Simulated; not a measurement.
# GeH4: a spread of methods and bases

Aim: run GeH4 under a spread of inputs, and see what each costs and gives.

Computed with an electronic-structure code, Gaussian basis. Level: the settings change from run to run.

## 1. The geometry

An earlier B3LYP-D4 in a triple-zeta def2 set relaxation fixed the geometry.

5 atoms, charge 0, spin multiplicity 1.

Atoms are counted from 1 here; the program's logs count them from 0.

Bond lengths: Ge1–H2 1.536 Å, Ge1–H3 1.536 Å, Ge1–H4 1.536 Å, Ge1–H5 1.536 Å. Angles: H2–Ge1–H3 109.5°, H2–Ge1–H4 109.5°, H2–Ge1–H5 109.5°, H3–Ge1–H4 109.5°, H3–Ge1–H5 109.5°, H4–Ge1–H5 109.5°.

As a file:

```xyz
5
GeH4
Ge    0.0000    0.0000    0.0000
H     0.0113   -0.0191    1.5354
H     1.4441    0.0111   -0.5223
H    -0.7318    1.2577   -0.4909
H    -0.7236   -1.2497   -0.5223
```

## 2. RPBE/cc-pVDZ

Set apart from the defaults: D3(BJ) with three-body dispersion.

Contents of in.yaml:

```yaml
crystal:
  periodic: [false, false, false]
  atoms:
    - {symbol: Ge, position_ang: [0.000013, 0.000019, -0.000029]}
    - {symbol: H, position_ang: [0.011338, -0.019100, 1.535429]}
    - {symbol: H, position_ang: [1.444099, 0.011111, -0.522284]}
    - {symbol: H, position_ang: [-0.731835, 1.257684, -0.490851]}
    - {symbol: H, position_ang: [-0.723615, -1.249714, -0.522265]}
basis:
  gaussian: {orbitals: cc-pVDZ}
hamiltonian: {xc: {name: RPBE}, dispersion: d3bjatm}
scf: {omitted_lower_state_checks: [starts]}
output: {forces: true}
```

Started as:

```
$ dft run in.yaml --threads 4 --pin off --events-out ev --progress --plain --max-ram 3916MiB
```

What it wrote:

```text
Functional definition: RPBE
  name "RPBE"
  cite "Hammer, Hansen & Nørskov, Phys. Rev. B 59, 7413 (1999) doi:10.1103/PhysRevB.59.7413"
  cite "Perdew, Burke & Ernzerhof, Phys. Rev. Lett. 77, 3865 (1996) doi:10.1103/PhysRevLett.77.3865"
  parameter kappa = 0.804
  parameter beta = 0.06672455060314922
  exchange = rpbe_x(kappa = kappa, mu = beta*pi^2/3)
  correlation = pbe_c(beta = beta)
these checks for a lower state are left out or cut short: starts
607 factors; their error is unknown
mean field evaluation 1: about -56578.8410 eV, gradient 1.2e1 eV
mean field evaluation 2: about -56579.3043 eV, gradient 4.4e0 eV
mean field evaluation 4: about -56579.3675 eV, gradient 2.7e-2 eV
mean field evaluation 8: about -56579.3613 eV, gradient 5.2e-4 eV
mean field -56579.36128956 eV, -2079.2531765228 hartree, gradient 2.6e-5 eV, S^2 0.000000; 0 other end points of the search recorded, 0 dependent functions left out
the calculation of the forces begins
reference -56579.36131852 eV, -2079.2531775872 hartree; 18, 18 occupied and 29, 29 virtual orbitals, 607 factors
Total energy: -56579.70671313 eV, -2079.2658706048 hartree
Atom 0 at     0.000013     0.000019    -0.000029 Å, force     0.000080    -0.000040    -0.000251 eV/Å
Atom 1 at     0.011338    -0.019100     1.535429 Å, force     0.001841    -0.003582     0.278484 eV/Å
Atom 2 at     1.444099     0.011111    -0.522284 Å, force     0.260956     0.002305    -0.094821 eV/Å
Atom 3 at    -0.731835     1.257684    -0.490851 Å, force    -0.131978     0.227719    -0.088969 eV/Å
Atom 4 at    -0.723615    -1.249714    -0.522265 Å, force    -0.130898    -0.226401    -0.094444 eV/Å
Dipole moment:     0.000009     0.000015    -0.000020 e Å
Checks for a lower state left out: starts
```

Wall time 0.3 s (4 threads of Intel Xeon at 2.60GHz, shared host).

Largest force 0.279 eV/Å, dipole 0.00 D.

## 3. PBE0/def2-SVPD

Set apart from the defaults: a grid of angular degree 47, D3(BJ) dispersion.

Edit in.yaml of step 2 so:

```diff
@@ -9,5 +9,4 @@
 basis:
-  gaussian: {orbitals: cc-pVDZ}
-hamiltonian: {xc: {name: RPBE}, dispersion: d3bjatm}
+  gaussian: {orbitals: def2-SVPD, final_grid: {core_spheres: 20, valence_spheres: 16, degree: 47}}
+hamiltonian: {xc: {name: PBE0}, dispersion: d3bj}
 scf: {omitted_lower_state_checks: [starts]}
-output: {forces: true}
```

The command is unchanged.

What it wrote:

```text
Functional definition: PBE0
  name "PBE0"
  cite "Adamo & Barone, J. Chem. Phys. 110, 6158 (1999) doi:10.1063/1.478522"
  cite "Perdew, Burke & Ernzerhof, Phys. Rev. Lett. 77, 3865 (1996) doi:10.1103/PhysRevLett.77.3865"
  parent pbe
  parameter a = 0.25
  parameter kappa = 0.804
  parameter beta = 0.06672455060314922
  exchange = (1 - a)*pbe_x(kappa = kappa, mu = beta*pi^2/3) + a*exact_x
  correlation = pbe_c(beta = beta)
these checks for a lower state are left out or cut short: starts
700 factors; their error is unknown
mean field evaluation 1: about -56568.1802 eV, gradient 1.3e1 eV
mean field evaluation 2: about -56568.3037 eV, gradient 1.1e1 eV
mean field evaluation 4: about -56568.3969 eV, gradient 1.8e-1 eV
mean field evaluation 8: about -56568.5735 eV, gradient 3.5e-3 eV
mean field -56568.57351334 eV, -2078.8567330589 hartree, gradient 8.9e-5 eV, S^2 0.000000; 0 other end points of the search recorded, 0 dependent functions left out
reference -56568.57353527 eV, -2078.8567338649 hartree; 18, 18 occupied and 52, 52 virtual orbitals, 700 factors
Total energy: -56568.61422798 eV, -2078.8582292945 hartree
Checks for a lower state left out: starts
```

It took 0.6 s on 4 threads of Intel Xeon at 2.60GHz, shared host.

## 4. revPBE/def2-SVP

Options: coordinates scaled by 0.92, density fitting with def2-universal-jkfit.

Contents of in.yaml:

```yaml
crystal:
  periodic: [false, false, false]
  atoms:
    - {symbol: Ge, position_ang: [0.000012, 0.000018, -0.000027]}
    - {symbol: H, position_ang: [0.010431, -0.017572, 1.412595]}
    - {symbol: H, position_ang: [1.328571, 0.010222, -0.480501]}
    - {symbol: H, position_ang: [-0.673288, 1.157069, -0.451583]}
    - {symbol: H, position_ang: [-0.665725, -1.149737, -0.480484]}
basis:
  gaussian: {orbitals: def2-SVP, fitting: {mean_field: def2-universal-jkfit}}
hamiltonian: {xc: {name: revPBE}}
scf: {omitted_lower_state_checks: [starts]}
output: {forces: true}
```

Same command.

What it wrote:

```text
Functional definition: revPBE
  name "revPBE"
  cite "Zhang & Yang, Phys. Rev. Lett. 80, 890 (1998) doi:10.1103/PhysRevLett.80.890"
  cite "Perdew, Burke & Ernzerhof, Phys. Rev. Lett. 77, 3865 (1996) doi:10.1103/PhysRevLett.77.3865"
  parameter kappa = 1.245
  parameter beta = 0.06672455060314922
  exchange = pbe_x(kappa = kappa, mu = beta*pi^2/3)
  correlation = pbe_c(beta = beta)
these checks for a lower state are left out or cut short: starts
338 factors; integrals over basis functions are off by at most 2.8e-1 eV
mean field evaluation 1: about -56569.8140 eV, gradient 2.2e1 eV
mean field evaluation 2: about -56570.3472 eV, gradient 2.0e1 eV
mean field evaluation 4: about -56570.6856 eV, gradient 3.1e-1 eV
mean field evaluation 8: about -56570.6815 eV, gradient 6.5e-5 eV
mean field -56570.68152892 eV, -2078.9342012028 hartree, gradient 6.4e-5 eV, S^2 0.000000; 0 other end points of the search recorded, 0 dependent functions left out
the calculation of the forces begins
reference -56570.68156480 eV, -2078.9342025213 hartree; 18, 18 occupied and 34, 34 virtual orbitals, 338 factors
Total energy: -56570.68156480 eV, -2078.9342025213 hartree
Atom 0 at     0.000012     0.000018    -0.000027 Å, force     0.000324     0.000176    -0.000818 eV/Å
Atom 1 at     0.010431    -0.017572     1.412595 Å, force     0.022242    -0.038120     3.050274 eV/Å
Atom 2 at     1.328571     0.010222    -0.480501 Å, force     2.867315     0.022378    -1.037492 eV/Å
Atom 3 at    -0.673288     1.157069    -0.451583 Å, force    -1.452850     2.497771    -0.974905 eV/Å
Atom 4 at    -0.665725    -1.149737    -0.480484 Å, force    -1.437032    -2.482205    -1.037060 eV/Å
Dipole moment:     0.000008     0.000014    -0.000018 e Å
Checks for a lower state left out: starts
```

Wall time 0.25 s (4 threads of Intel Xeon at 2.60GHz, shared host).

Largest force 3.051 eV/Å, dipole 0.00 D.

## 5. HSE06/def2-mTZVPP

This run has atoms shaken by 0.08 Å, density fitting with cc-pVTZ-jkfit.

Contents of in.yaml:

```yaml
crystal:
  periodic: [false, false, false]
  atoms:
    - {symbol: Ge, position_ang: [0.024473, -0.089123, -0.056953]}
    - {symbol: H, position_ang: [0.029706, -0.003538, 1.449494]}
    - {symbol: H, position_ang: [1.437847, -0.111355, -0.604057]}
    - {symbol: H, position_ang: [-0.778378, 1.285604, -0.369700]}
    - {symbol: H, position_ang: [-0.788733, -1.322724, -0.614548]}
basis:
  gaussian: {orbitals: def2-mTZVPP, fitting: {mean_field: cc-pVTZ-jkfit}}
hamiltonian: {xc: {name: HSE06}}
scf: {omitted_lower_state_checks: [starts]}
```

The command is unchanged.

What it wrote:

```text
Functional definition: HSE06
  name "HSE06"
  cite "Heyd, Scuseria & Ernzerhof, J. Chem. Phys. 118, 8207 (2003) doi:10.1063/1.1564060"
  cite "Krukau, Vydrov, Izmaylov & Scuseria, J. Chem. Phys. 125, 224106 (2006) doi:10.1063/1.2404663"
  cite "Heyd & Scuseria, J. Chem. Phys. 120, 7274 (2004) doi:10.1063/1.1668634"
  cite "Ernzerhof & Perdew, J. Chem. Phys. 109, 3313 (1998) doi:10.1063/1.476928"
  cite "Perdew, Burke & Ernzerhof, Phys. Rev. Lett. 77, 3865 (1996) doi:10.1103/PhysRevLett.77.3865"
  parent pbe
  parameter a = 0.25
  parameter omega = 0.11/bohr
  # The whole range is PBE's own exchange, as in plane waves. The composition of these papers is wPBEh.
  exchange = pbe_x - a*pbe_x_sr(omega) + a*exact_x_sr(omega)
  correlation = pbe_c
these checks for a lower state are left out or cut short: starts
327 factors; integrals over basis functions are off by at most 3.4e-2 eV
327 factors; integrals over basis functions are off by at most 1.8e-7 eV
mean field evaluation 1: about -56575.2357 eV, gradient 1.4e1 eV
mean field evaluation 2: about -56575.3454 eV, gradient 1.3e1 eV
mean field evaluation 4: about -56575.4472 eV, gradient 2.9e-1 eV
mean field evaluation 8: about -56575.4469 eV, gradient 9.5e-4 eV
mean field -56575.44692794 eV, -2079.1093263867 hartree, gradient 2.1e-5 eV, S^2 0.000000; 0 other end points of the search recorded, 0 dependent functions left out
reference -56575.44695603 eV, -2079.1093274188 hartree; 18, 18 occupied and 38, 38 virtual orbitals, 327 factors
Total energy: -56575.44695603 eV, -2079.1093274188 hartree
Checks for a lower state left out: starts
```

Run time: 0.35 s. Hardware: 4 threads of Intel Xeon at 2.60GHz, shared host.

## 6. The runs in one table

```
            level  charge  multiplicity  geometry  functions  energy (eV)    time
     RPBE/cc-pVDZ       0             1   relaxed         47   -56579.707   0.3 s
   PBE0/def2-SVPD       0             1   relaxed         70   -56568.614   0.6 s
  revPBE/def2-SVP       0             1    scaled         52   -56570.682  0.25 s
HSE06/def2-mTZVPP       0             1    shaken         56   -56575.447  0.35 s
```

## 7. Summary of results

| quantity | value |
| --- | --- |
| runs | 4 |
| quickest | revPBE/def2-SVP, 0.25 s |
| slowest | PBE0/def2-SVPD, 0.6 s |
| spread of total energies, same state and geometry | 11.1 eV |

**Reading.** PBE0/def2-SVPD took 2 times as long as revPBE/def2-SVP. The jobs differ in tasks and options as well as level. Total energies at one charge and spin differ by 11 eV between levels, so only differences within one level mean anything. At the B3LYP-D4/def2-TZVP geometry and in the same state, the sound runs without point charges leave forces up to 0.28 eV/Å (RPBE/cc-pVDZ), against 3.1 eV/Å where the atoms were moved.
